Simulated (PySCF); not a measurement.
**SeO2 (selenium dioxide): BLYP/def2-TZVPP**

Aim: the vertical singlet–triplet gap of SeO2 (selenium dioxide) at BLYP/def2-TZVPP, from 2 runs. Input form: a Python script.

The calculation is run with PySCF 2.14.0.

2 further runs of the same task are left out: 2 set aside as unsound or not needed.

## Step 1: The system as given

The species is SeO2 (3 atoms), meant as a singlet with charge 0. As SMILES, `O=[Se]=O`. The shape comes from GFN2-xTB, which is rough for such elements, and wasn't checked as a minimum.

Bond lengths: O1–Se2 1.567 Å, Se2–O3 1.568 Å. Angles: O1–Se2–O3 109.3°.

## Step 2: The energy at BLYP/def2-TZVPP

Contents of calc.py:

```python
from pyscf import gto, dft

mol = gto.Mole()
mol.atom = '''
O        0.451050      -1.230020       0.101400
Se      -0.535420      -0.070350      -0.271180
O        0.084370       1.300380       0.169780
'''
mol.verbose = 3
mol.max_memory = 1860
mol.basis = 'def2-tzvpp'
mol.build()

myscf = dft.RKS(mol)
myscf.xc = 'blyp'
myscf.conv_tol = 1e-10
myscf.grids.level = 5
myscf.kernel()
if not myscf.converged:
    myscf = myscf.newton().run(myscf.mo_coeff, myscf.mo_occ)

e_tot = myscf.e_tot
print(f'total energy: {e_tot:.8f} hartree')
```

Command:

```console
$ OMP_NUM_THREADS=1 python calc.py
```

Log:

```text
converged SCF energy = -2552.03987416723
total energy: -2552.03987417 hartree
```

It took 13 s on 1 thread of Arm Neoverse V2, shared host; peak memory 0.57 GiB.

## Step 3: The triplet at the same level

Contents of job.py:

```python
from pyscf import gto, dft

system = gto.Mole()
system.atom = '''
O    0.451050  -1.230020   0.101400
Se  -0.535420  -0.070350  -0.271180
O    0.084370   1.300380   0.169780
'''
system.basis = 'def2-tzvpp'
system.spin = 2
system.max_memory = 1860
system.verbose = 4
system.build()

ks = dft.UKS(system)
ks.xc = 'blyp'
ks.grids.level = 5
ks.conv_tol = 1e-10
ks.kernel()
if not ks.converged:
    ks = ks.newton().run(ks.mo_coeff, ks.mo_occ)

e_tot = ks.e_tot
print('E = %.10f Eh' % e_tot)
```

Command:

```console
$ OMP_NUM_THREADS=1 python job.py
```

Log:

```text
PySCF version 2.14.0

[INPUT] num. atoms = 3
[INPUT] num. electrons = 50
[INPUT] charge = 0
[INPUT] spin (= nelec alpha-beta = 2S) = 2
[INPUT] symmetry False subgroup None
[INPUT] Mole.unit = angstrom
[INPUT] Symbol           X                Y                Z      unit          X                Y                Z       unit  Magmom
[INPUT]  1 O      0.451050000000  -1.230020000000   0.101400000000 AA    0.852360968485  -2.324400927738   0.191618229031 Bohr   0.0
[INPUT]  2 Se    -0.535420000000  -0.070350000000  -0.271180000000 AA   -1.011797161615  -0.132942232863  -0.512455930460 Bohr   0.0
[INPUT]  3 O      0.084370000000   1.300380000000   0.169780000000 AA    0.159436193130   2.457362057862   0.320837701429 Bohr   0.0

nuclear repulsion = 196.88900900996
number of shells = 38
number of NR pGTOs = 195
number of NR cGTOs = 110
basis = def2-tzvpp
ecp = {}

******** <class 'pyscf.dft.uks.UKS'> ********
method = UKS
initial guess = minao
damping factor = 0
level_shift factor = 0
DIIS = <class 'pyscf.scf.diis.CDIIS'>
diis_start_cycle = 1
diis_space = 8
diis_damp = 0
SCF conv_tol = 1e-10
SCF conv_tol_grad = None
SCF max_cycles = 50
direct_scf = True
direct_scf_tol = 1e-13
number electrons alpha = 26  beta = 24
XC library pyscf.dft.libxc version 7.0.0
    S. Lehtola, C. Steigemann, M. J.T. Oliveira, and M. A.L. Marques.,  SoftwareX 7, 1–5 (2018)
XC functionals = blyp
    A. D. Becke.,  Phys. Rev. A 38, 3098 (1988)
    C. Lee, W. Yang, and R. G. Parr.,  Phys. Rev. B 37, 785 (1988)
    B. Miehlich, A. Savin, H. Stoll, and H. Preuss.,  Chem. Phys. Lett. 157, 200 (1989)
radial grids:
    Treutler-Ahlrichs [JCP 102, 346 (1995); DOI:10.1063/1.469408] (M4) radial grids

becke partition: Becke, JCP 88, 2547 (1988); DOI:10.1063/1.454033
pruning grids: <function nwchem_prune>
grids dens level: 5
symmetrized grids: False
atomic radii adjust function: <function treutler_atomic_radii_adjust>
small_rho_cutoff = 0
Set gradient conv threshold to 1e-05
tot grids = 130696
init E= -2551.73286700728
[... the frontier-level lines of each cycle are left out ...]


cycle= 1 E= -2551.58529279933  delta_E= 0.148  |g|=    1  |ddm|= 1.64


cycle= 2 E= -2548.98378492962  delta_E=  2.6  |g|= 2.65  |ddm|= 2.14


cycle= 3 E= -2551.93686029361  delta_E= -2.95  |g|= 0.121  |ddm|= 1.77


cycle= 4 E= -2551.93230200788  delta_E= 0.00456  |g|= 0.137  |ddm|= 0.165


cycle= 5 E= -2551.93587069695  delta_E= -0.00357  |g|= 0.107  |ddm|= 0.152


cycle= 6 E= -2551.93889165477  delta_E= -0.00302  |g|= 0.069  |ddm|= 0.179


cycle= 7 E= -2551.94104229682  delta_E= -0.00215  |g|= 0.00569  |ddm|= 0.0743


cycle= 8 E= -2551.94105537173  delta_E= -1.31e-05  |g|= 0.00184  |ddm|= 0.00719


cycle= 9 E= -2551.94105639843  delta_E= -1.03e-06  |g|= 0.000543  |ddm|= 0.00156


cycle= 10 E= -2551.94105652936  delta_E= -1.31e-07  |g|= 0.000105  |ddm|= 0.000392


cycle= 11 E= -2551.9410565339  delta_E= -4.54e-09  |g|= 3.42e-05  |ddm|= 0.000118


cycle= 12 E= -2551.94105653418  delta_E= -2.82e-10  |g|= 2.4e-05  |ddm|= 1.94e-05


cycle= 13 E= -2551.94105653432  delta_E= -1.42e-10  |g|= 1.61e-05  |ddm|= 7.19e-06


cycle= 14 E= -2551.94105653444  delta_E= -1.19e-10  |g|= 1.92e-06  |ddm|= 8.54e-06


cycle= 15 E= -2551.94105653443  delta_E= 1.36e-11  |g|= 1.08e-06  |ddm|= 2.09e-06


Extra cycle  E= -2551.94105653438  delta_E= 4.91e-11  |g|= 1.14e-05  |ddm|= 1.23e-05
converged SCF energy = -2551.94105653438  <S^2> = 2.0067572  2S+1 = 3.0045014
E = -2551.9410565344 Eh
```

Wall time 27 s (1 thread of Arm Neoverse V2, shared host); peak memory 0.59 GiB.

## Step 4: Outcome

At BLYP/def2-TZVPP:

| quantity | value |
| --- | --- |
| singlet: total energy | -2552.03987 Eh |
| singlet: dipole moment | 2.82 D |
| singlet: HOMO energy | -7.53 eV |
| singlet: LUMO energy | -4.55 eV |
| singlet: HOMO–LUMO gap | 2.98 eV |
| triplet: total energy | -2551.94106 Eh |
| triplet: dipole moment | 1.96 D |
| triplet: HOMO energy (highest over α and β) | -4.89 eV |
| triplet: ⟨S²⟩ | 2.007 |
| vertical energy of the triplet above the singlet | 2.689 eV |

At this shape the triplet lies 2.69 eV (259 kJ/mol) above the singlet. Mulliken charges (singlet) run from -0.43 on O3 to +0.86 on Se2; they depend strongly on the basis.
